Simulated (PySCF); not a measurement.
**AsH3 (arsine): PBE0/STO-3G**

What is the energy change on altering one bond length of AsH3 (arsine) at PBE0/STO-3G? The job is set up through a Python script.

The results are computed with PySCF 2.14.0.

10 further runs of the same task are left out: 1 that didn't finish, 9 set aside as unsound or not needed.

**1. The molecule**

AsH3 has 4 atoms, charge 0, and is taken as a singlet. SMILES: `[AsH3]`. Geometry: relaxed at PBE0-D4/def2-TZVP.

Bond lengths: As1–H2 1.522 Å, As1–H3 1.522 Å, As1–H4 1.522 Å. Angles: H2–As1–H3 92.0°, H2–As1–H4 92.0°, H3–As1–H4 92.0°.

**2. The energy at PBE0/STO-3G**

Contents of job.py:

```python
# [AsH3]
from pyscf import gto, dft

mol = gto.Mole()
mol.atom = '''
As      -0.215800       0.487600      -0.346000
H        0.349900       0.630300       1.059400
H       -1.068000      -0.705500       0.061100
H        0.933900      -0.412500      -0.774500
'''
mol.max_memory = 1860
mol.basis = 'sto-3g'
mol.charge = 0
mol.verbose = 3
mol.build()

mf = dft.RKS(mol, xc='pbe0')
mf.grids.level = 5
mf.conv_tol = 1e-10
mf.kernel()
if not mf.converged:
    mf = mf.newton().run(mf.mo_coeff, mf.mo_occ)

e_tot = mf.e_tot
print('E = %.10f Eh' % e_tot)
```

Launch:

```console
OMP_NUM_THREADS=1 python job.py
```

Log:

```text
converged SCF energy = -2212.15500404947
E = -2212.1550040495 Eh
```

It took 1.6 s on 1 thread of Arm Neoverse V2, shared host; peak memory 0.19 GiB.

**3. The distorted shape at the same level**

Contents of input.xyz:

```xyz
4

As    -0.790676     0.937670    -0.131740
H     -0.224976     1.080370     1.273660
H     -1.642876    -0.255430     0.275360
H      0.933900    -0.412500    -0.774500
```

Contents of calc.py:

```python
from pyscf import gto, dft

mol = gto.Mole()
mol.atom = 'input.xyz'
mol.basis = 'sto-3g'
mol.verbose = 4
mol.spin = 0
mol.charge = 0
mol.max_memory = 1860
mol.build()

calc0 = dft.RKS(mol, xc='pbe0')
calc0.conv_tol = 1e-10
calc0.grids.level = 5
calc0.kernel()
if not calc0.converged:
    calc0 = calc0.newton().run(calc0.mo_coeff, calc0.mo_occ)

etot = calc0.e_tot
print(f'total energy: {etot:.8f} hartree')
```

Launch:

```console
OMP_NUM_THREADS=1 python calc.py
```

Log:

```text
PySCF version 2.14.0

[INPUT] num. atoms = 4
[INPUT] num. electrons = 36
[INPUT] charge = 0
[INPUT] spin (= nelec alpha-beta = 2S) = 0
[INPUT] symmetry False subgroup None
[INPUT] Mole.unit = angstrom
[INPUT] Symbol           X                Y                Z      unit          X                Y                Z       unit  Magmom
[INPUT]  1 As    -0.790676000000   0.937670000000  -0.131740000000 AA   -1.494161093267   1.771939495221  -0.248952519650 Bohr   0.0
[INPUT]  2 H     -0.224976000000   1.080370000000   1.273660000000 AA   -0.425143024600   2.041603413196   2.406868575814 Bohr   0.0
[INPUT]  3 H     -1.642876000000  -0.255430000000   0.275360000000 AA   -3.104585696621  -0.482692743998   0.520354985660 Bohr   0.0
[INPUT]  4 H      0.933900000000  -0.412500000000  -0.774500000000 AA    1.764815227731  -0.779512026383  -1.463592883476 Bohr   0.0

nuclear repulsion = 31.2240704375006
number of shells = 11
number of NR pGTOs = 63
number of NR cGTOs = 21
basis = sto-3g
ecp = {}

******** <class 'pyscf.dft.rks.RKS'> ********
method = RKS
initial guess = minao
damping factor = 0
level_shift factor = 0
DIIS = <class 'pyscf.scf.diis.CDIIS'>
diis_start_cycle = 1
diis_space = 8
diis_damp = 0
SCF conv_tol = 1e-10
SCF conv_tol_grad = None
SCF max_cycles = 50
direct_scf = True
direct_scf_tol = 1e-13
XC library pyscf.dft.libxc version 7.0.0
    S. Lehtola, C. Steigemann, M. J.T. Oliveira, and M. A.L. Marques.,  SoftwareX 7, 1–5 (2018)
XC functionals = pbe0
radial grids:
    Treutler-Ahlrichs [JCP 102, 346 (1995); DOI:10.1063/1.469408] (M4) radial grids

becke partition: Becke, JCP 88, 2547 (1988); DOI:10.1063/1.454033
pruning grids: <function nwchem_prune>
grids dens level: 5
symmetrized grids: False
atomic radii adjust function: <function treutler_atomic_radii_adjust>
small_rho_cutoff = 0
Set gradient conv threshold to 1e-05
Initial guess from minao.
tot grids = 115360
init E= -2209.05943059394
  HOMO = -0.450101799127416  LUMO = -0.216052402762804  gap/eV = 6.36881
cycle= 1 E= -2211.81422654714  delta_E= -2.75  |g|= 0.577  |ddm|= 2.04
  HOMO = -0.0587171580556322  LUMO = 0.0967812100345492  gap/eV = 4.23133
cycle= 2 E= -2211.71613214751  delta_E= 0.0981  |g|= 0.564  |ddm|= 2.67
  HOMO = -0.157938989472858  LUMO = 0.0628297065011785  gap/eV = 6.00742
cycle= 3 E= -2212.01566637373  delta_E= -0.3  |g|= 0.17  |ddm|=    2
  HOMO = -0.176701134622921  LUMO = 0.0398111232514408  gap/eV = 5.89160
cycle= 4 E= -2212.03647871766  delta_E= -0.0208  |g|= 0.034  |ddm|= 0.351
  HOMO = -0.179204123921854  LUMO = 0.0434363899848815  gap/eV = 6.05836
cycle= 5 E= -2212.03705501493  delta_E= -0.000576  |g|= 0.0117  |ddm|= 0.0508
  HOMO = -0.17940955568016  LUMO = 0.0424622564334603  gap/eV = 6.03744
cycle= 6 E= -2212.03715064079  delta_E= -9.56e-05  |g|= 0.00167  |ddm|= 0.0232
  HOMO = -0.179328824535356  LUMO = 0.0423308986847497  gap/eV = 6.03167
cycle= 7 E= -2212.03715255099  delta_E= -1.91e-06  |g|= 7.4e-05  |ddm|= 0.00359
  HOMO = -0.179337897390971  LUMO = 0.0423259238789059  gap/eV = 6.03178
cycle= 8 E= -2212.03715255474  delta_E= -3.75e-09  |g|= 4.36e-06  |ddm|= 0.000156
  HOMO = -0.179338329626178  LUMO = 0.0423253346333818  gap/eV = 6.03178
cycle= 9 E= -2212.03715255475  delta_E= -1.55e-11  |g|= 5.29e-07  |ddm|= 1.12e-05
  HOMO = -0.179338390677604  LUMO = 0.0423252475413296  gap/eV = 6.03177
Extra cycle  E= -2212.03715255475  delta_E= -9.09e-13  |g|= 1.01e-06  |ddm|= 3.4e-06
converged SCF energy = -2212.03715255475
total energy: -2212.03715255 hartree
```

Run time: 2.1 s. Hardware: 1 thread of Arm Neoverse V2, shared host; peak memory 0.19 GiB.

**4. Results**

Level: PBE0/STO-3G.

| quantity | value |
| --- | --- |
| first shape: total energy | -2212.15500 Eh |
| first shape: dipole moment | 1.07 D |
| first shape: HOMO energy | -5.07 eV |
| first shape: LUMO energy | 6.38 eV |
| first shape: HOMO–LUMO gap | 11.45 eV |
| distorted shape: total energy | -2212.03715 Eh |
| distorted shape: dipole moment | 0.97 D |
| distorted shape: HOMO energy | -4.88 eV |
| distorted shape: LUMO energy | 1.15 eV |
| distorted shape: HOMO–LUMO gap | 6.03 eV |
| energy change with the As1–H4 bond stretched from 1.522 to 2.283 Å | 3.207 eV |

**Reading.** With the As1–H4 bond stretched from 1.522 to 2.283 Å the energy rises by 3.21 eV (309 kJ/mol). The first shape isn't relaxed at this level, so the change isn't measured from a minimum. The minimal basis adds a large error of its own. Mulliken charges (first shape) run from -0.06 on H2 to +0.19 on As1.
